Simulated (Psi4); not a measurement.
# One shape, several levels: triplet I2

We compute a comparison of 3 runs (U-wB97X/def2-TZVPP, UBHLYP/def2-TZVPP, UM06-L/def2-TZVPP) of triplet I2. 

The calculation is run with Psi4 1.11.

2 further runs of the same task are left out: 1 that didn't finish, 1 set aside as unsound or not needed.

**What is known from experiment.**

Time-resolved x-ray scattering from vapour at about 373 K and 50 Torr, pumped at 520 nm, gives an I–I separation of $2.3 \pm 0.4$ Å at the start of dissociation, against a known value quoted as 2.666 Å [1]. For the excited B state the same experiment gives an equilibrium separation of $3.7 \pm 0.1$ Å, in line with the range of about 3.6–3.8 Å expected for the vibrational levels involved [1]. This is not the potential minimum, which lies near 3.0 Å. The B-state beat appears at an angular frequency of $11.6 \pm 1.1$ rad/ps [1], or roughly 60 cm$^{-1}$, about half the harmonic wavenumber of that state.

Emission bands from a discharge have a mean spacing of 210 cm$^{-1}$, matching an earlier ground-state vibrational interval [2]. This is an anharmonic spacing, not the harmonic wavenumber; anharmonicity puts even the fundamental about 1 cm$^{-1}$ below the harmonic value.

Two B–X lines, measured against a frequency comb and corrected for pressure and power shifts, have $a_1$ hyperfine components at $576\,280\,542\,700.5$ kHz for P(34) 39-0 and $576\,292\,529\,065.3$ kHz for R(36) 39-0, each known to about 5 kHz [4]. Because they end on $v'=39$, they lie roughly 0.4 eV above the energy between the two potential minima.

Hyperfine fits give the iodine quadrupole coupling as a difference, $\Delta eQq$, B state minus X state:

- R(37) 16-1: $1935.034 \pm 0.002$ MHz [3]
- P(33) 16-1: $1935.059 \pm 0.003$ MHz [3]
- R(101) 17-1: $1933.277 \pm 0.002$ MHz [3]
- P(131) 18-1: $1931.596 \pm 0.003$ MHz [3]
- P(34) 39-0: $1898.753 \pm 0.003$ MHz [4]
- R(36) 39-0: $1898.719 \pm 0.004$ MHz [4]

These belong to different rovibrational levels, so their spread is not experimental scatter. The corresponding difference in the scalar spin–spin constant is $-9.1 \pm 0.2$ kHz for P(34) 39-0 [4].

Sources

[1] "Characterizing dissociative motion in time-resolved x-ray scattering from gas-phase diatomic molecules" (2019, arXiv:1902.01972)
[2] "Description and Analysis of the First Spectrum of Iodine" (1959, doi:10.6028/Jres.063A.001)
[3] "Absolute frequency measurements and hyperfine structures of the molecular iodine transitions at 578 nm" (2016, arXiv:1603.07416)
[4] "Measurement of transition frequencies and hyperfine constants of molecular iodine at 520.2 nm" (2024, arXiv:2409.16522)

The runs below aren't set against these values.

## Step 1: Starting point

The species is I2 (2 atoms), meant as a triplet with charge 0. As SMILES of the parent species, `II`. Geometry: relaxed at PBE0-D4/def2-TZVP. That shape belongs to the parent species and isn't relaxed for this state.

Bond lengths: I1–I2 2.656 Å.

## Step 2: The energy at U-wB97X/def2-TZVPP (core potential) (run 1)

calc.py reads:

```python
import psi4

psi4.set_memory(1600000000)
psi4.set_num_threads(1)
psi4.core.set_output_file('i2.out', False)

geom = psi4.geometry("""
0 3
I      0.000000     0.000000     0.004660
I      0.000000     0.000000     2.660350
units angstrom
symmetry c1
""")

psi4.set_options({
    'reference': 'uks',
    'puream': True,
    'e_convergence': 1e-09,
    'd_convergence': 1e-08,
    'scf_type': 'pk',
    'dft_radial_points': 99,
    'dft_spherical_points': 590,
    'maxiter': 100,
})

result, w = psi4.energy('wb97x/def2-TZVPP', return_wfn=True)
psi4.oeprop(w, 'WIBERG_LOWDIN_INDICES', 'MAYER_INDICES', 'QUADRUPOLE')
print('E =', round(result, 9))
```

Launch:

```console
python calc.py
```

i2.out:

```text
[...]
    !!!  WARNING: ECP capability is in beta. Please check occupations closely.  !!!
[...]
  Running in c1 symmetry.
[...]
  Nuclear repulsion =  124.538540518189222
[...]
  Multiplicity = 3
[...]
  Nalpha       = 26
  Nbeta        = 24
[...]
    Number of basis functions: 100
[...]
   @UKS iter   1:  -595.18526950575131   -5.07924e+00   8.74235e-03 DIIS/ADIIS
[...]
   @UKS iter  10:  -595.45468984308218   -5.57066e-11   6.47773e-09 DIIS
[...]
   @S^2 Observed:                2.012629117E+00
[...]
    Orbital Energies [Eh]
    ---------------------
    Alpha Occupied:
       1A     -6.969843     2A     -6.969840     3A     -4.999057
       4A     -4.999051     5A     -4.997958     6A     -4.997794
       7A     -4.988216     8A     -4.988210     9A     -2.059818
      10A     -2.058300    11A     -2.056985    12A     -2.056495
      13A     -2.049767    14A     -2.049672    15A     -2.049569
      16A     -2.048257    17A     -2.047171    18A     -2.045785
      19A     -0.894253    20A     -0.807134    21A     -0.497247
      22A     -0.448706    23A     -0.426701    24A     -0.380994
      25A     -0.356179    26A     -0.278016
    Alpha Virtual:
[...]
  @UKS Final Energy:  -595.45468984308218
   => Energetics <=
    Nuclear Repulsion Energy =            124.5385405181892224
    One-Electron Energy =               -1283.9134477908239660
    Two-Electron Energy =                 595.1142817240498744
    DFT Exchange-Correlation Energy =     -31.1940642944972417
    Empirical Dispersion Energy =           0.0000000000000000
    VV10 Nonlocal Energy =                  0.0000000000000000
    Total Energy =                       -595.4546898430821784
[...]
 Multipole Moments:
 ------------------------------------------------------------------------------------
     Multipole            Electronic (a.u.)      Nuclear  (a.u.)        Total (a.u.)
 ------------------------------------------------------------------------------------
 L = 1.  Multiply by 2.5417464519 to convert [e a0] to [Debye]
 Dipole X            :          0.0000000            0.0000000            0.0000000
 Dipole Y            :         -0.0000000            0.0000000           -0.0000000
 Dipole Z            :         -0.0000000           -0.0000000           -0.0000000
 Magnitude           :                                                    0.0000000
 L = 2.  Multiply by 1.3450342976 to convert [e a0^2] to [Debye ang]
 Quadrupole XX       :        -38.4322109            0.0000000          -38.4322109
 Quadrupole XY       :         -0.1215786            0.0000000           -0.1215786
[...]
```

The script printed:

```text
E = -595.454689843
```

It took 12 s on 1 thread of Intel Xeon Platinum 8375C at 2.90GHz (Ice Lake), shared host; peak memory 0.72 GiB.

## Step 3: Energy and gradient at UBHLYP/def2-TZVPP (core potential) (run 2)

i2.xyz reads:

```xyz
2
I2
I      0.000000     0.000000     0.004660
I      0.000000     0.000000     2.660350
```

run.py reads:

```python
import numpy as np
from ase.calculators.psi4 import Psi4
from ase.io import read

a = read('i2.xyz')
calc = Psi4(atoms=a, method='bhhlyp', basis='def2-TZVPP', memory='1600MB', num_threads=1, charge=0, multiplicity=3, label='psi4-calc', reference='uks')
calc.psi4.set_options({'puream': True, 'e_convergence': 1e-09, 'd_convergence': 1e-08, 'scf_type': 'pk', 'dft_radial_points': 99, 'dft_spherical_points': 590, 'maxiter': 100})
a.calc = calc

forces = a.get_forces()
print(f'energy: {a.get_potential_energy():.6f} eV')
print('forces / eV A^-1')
print(np.round(forces, 5))
```

Launch:

```console
python run.py
```

psi4-calc.dat:

```text
[...]
    !!!  WARNING: ECP capability is in beta. Please check occupations closely.  !!!
[...]
  Running in c1 symmetry.
[...]
  Nuclear repulsion =  124.538540518189222
[...]
  Multiplicity = 3
[...]
  Nalpha       = 26
  Nbeta        = 24
[...]
    Number of basis functions: 100
[...]
   @UKS iter   1:  -594.99705797546426   -4.76141e+00   8.68292e-03 DIIS/ADIIS
[...]
   @UKS iter  10:  -595.26650506387080   -1.70530e-12   3.47229e-09 DIIS
[...]
   @S^2 Observed:                2.010977559E+00
[...]
    Orbital Energies [Eh]
    ---------------------
    Alpha Occupied:
       1A     -7.218650     2A     -7.218645     3A     -5.175492
       4A     -5.175491     5A     -5.174567     6A     -5.174396
       7A     -5.163899     8A     -5.163899     9A     -2.094806
      10A     -2.092954    11A     -2.091602    12A     -2.091325
      13A     -2.083834    14A     -2.083724    15A     -2.083691
      16A     -2.082343    17A     -2.081178    18A     -2.079814
      19A     -0.861389    20A     -0.771660    21A     -0.451105
      22A     -0.402647    23A     -0.379709    24A     -0.337725
      25A     -0.312000    26A     -0.235869
    Alpha Virtual:
[...]
  @UKS Final Energy:  -595.26650506387080
   => Energetics <=
    Nuclear Repulsion Energy =            124.5385405181892224
    One-Electron Energy =               -1284.0058246076400792
    Two-Electron Energy =                 587.3936229815284378
    DFT Exchange-Correlation Energy =     -23.1928439559483373
    Empirical Dispersion Energy =           0.0000000000000000
    VV10 Nonlocal Energy =                  0.0000000000000000
    Total Energy =                       -595.2665050638707953
[...]
 Multipole Moments:
 ------------------------------------------------------------------------------------
     Multipole            Electronic (a.u.)      Nuclear  (a.u.)        Total (a.u.)
 ------------------------------------------------------------------------------------
 L = 1.  Multiply by 2.5417464519 to convert [e a0] to [Debye]
 Dipole X            :          0.0000000            0.0000000            0.0000000
 Dipole Y            :         -0.0000000            0.0000000           -0.0000000
 Dipole Z            :         -0.0000000           -0.0000000           -0.0000000
 Magnitude           :                                                    0.0000000
[...]
  -Total Gradient:
     Atom            X                  Y                   Z
    ------   -----------------  -----------------  -----------------
       1        0.000000000003     0.000000000056     0.066581490965
       2       -0.000000000003    -0.000000000056    -0.066581490964
[...]
```

The script printed:

```text
energy: -16198.026657 eV
forces / eV A^-1
[[-0.      -0.      -3.42376]
 [ 0.       0.       3.42376]]
```

It took 20 s on 1 thread of Intel Xeon Platinum 8375C at 2.90GHz (Ice Lake), shared host; peak memory 0.65 GiB.

## Step 4: Energy and gradient at UM06-L/def2-TZVPP (core potential) (run 3)

job.inp reads:

```
memory 1.6 GB

molecule mol {
  0 3
  I      0.000000     0.000000     0.004660
  I      0.000000     0.000000     2.660350
  symmetry c1
  no_reorient
  no_com
}

set globals {
  basis def2-TZVPP
  reference uks
  puream true
  e_convergence 1e-09
  d_convergence 1e-08
  scf_type pk
  dft_radial_points 99
  dft_spherical_points 590
  maxiter 100
}

gradient("m06-l")
```

Launch:

```console
psi4 -i job.inp -o job.out -n 1
```

job.out:

```text
[...]
    !!!  WARNING: ECP capability is in beta. Please check occupations closely.  !!!
[...]
  Running in c1 symmetry.
[...]
  Nuclear repulsion =  124.538540518189222
[...]
  Multiplicity = 3
[...]
  Nalpha       = 26
  Nbeta        = 24
[...]
    Number of basis functions: 100
[...]
   @UKS iter   1:  -595.37541389692785   -4.00792e+00   1.00620e-02 DIIS/ADIIS
[...]
   @UKS iter  36:  -595.70635740907994   -1.14824e-11   7.21528e-09 DIIS
[...]
   @S^2 Observed:                2.005892321E+00
[...]
    Orbital Energies [Eh]
    ---------------------
    Alpha Occupied:
       1A     -6.779017     2A     -6.779013     3A     -4.812061
       4A     -4.812049     5A     -4.811380     6A     -4.811206
       7A     -4.801835     8A     -4.801823     9A     -1.890629
      10A     -1.889640    11A     -1.888344    12A     -1.887476
      13A     -1.881215    14A     -1.881003    15A     -1.880887
      16A     -1.879930    17A     -1.878444    18A     -1.877123
      19A     -0.713242    20A     -0.632862    21A     -0.353709
      22A     -0.315206    23A     -0.293152    24A     -0.255763
      25A     -0.232019    26A     -0.162165
    Alpha Virtual:
[...]
  @UKS Final Energy:  -595.70635740907994
   => Energetics <=
    Nuclear Repulsion Energy =            124.5385405181892224
    One-Electron Energy =               -1283.8861100681638163
    Two-Electron Energy =                 608.4645721679073631
    DFT Exchange-Correlation Energy =     -44.8233600270126473
    Empirical Dispersion Energy =           0.0000000000000000
    VV10 Nonlocal Energy =                  0.0000000000000000
    Total Energy =                       -595.7063574090799420
[...]
 Multipole Moments:
 ------------------------------------------------------------------------------------
     Multipole            Electronic (a.u.)      Nuclear  (a.u.)        Total (a.u.)
 ------------------------------------------------------------------------------------
 L = 1.  Multiply by 2.5417464519 to convert [e a0] to [Debye]
 Dipole X            :          0.0000000            0.0000000            0.0000000
 Dipole Y            :         -0.0000000            0.0000000           -0.0000000
 Dipole Z            :       -125.9034755          125.9034755            0.0000000
 Magnitude           :                                                    0.0000000
[...]
  -Total Gradient:
     Atom            X                  Y                   Z
    ------   -----------------  -----------------  -----------------
       1       -0.000000000001    -0.000000000007     0.072546750945
       2        0.000000000000     0.000000000007    -0.072546750945
[...]
```

Wall time 52 s (1 thread of Intel Xeon Platinum 8375C at 2.90GHz (Ice Lake), shared host); peak memory 0.69 GiB.

## Step 5: The series

```tsv
run	level	task	energy (Eh)	dipole moment (D)	HOMO energy (eV)	LUMO energy (eV)	wall time
1	U-wB97X/def2-TZVPP (core potential)	energy	-595.454690	0.00	-7.57	-3.56	12 s
2	UBHLYP/def2-TZVPP (core potential)	gradient	-595.266505	0.00	-6.42	-4.63	20 s
3	UM06-L/def2-TZVPP (core potential)	gradient	-595.706357	0.00	-4.41	–	52 s
```

## Step 6: Outcome

| quantity | value |
| --- | --- |
| run 3: total energy | -595.70636 Eh |
| run 3: dipole moment | 0.00 D |
| run 3: HOMO energy (highest over α and β) | -4.41 eV |
| run 3: ⟨S²⟩ | 2.006 |
| run 3: largest force on an atom | 3.731 eV/Å |

In words: Totals of different functionals can't be ranked against each other. All runs together took 84 s, the longest 52 s.
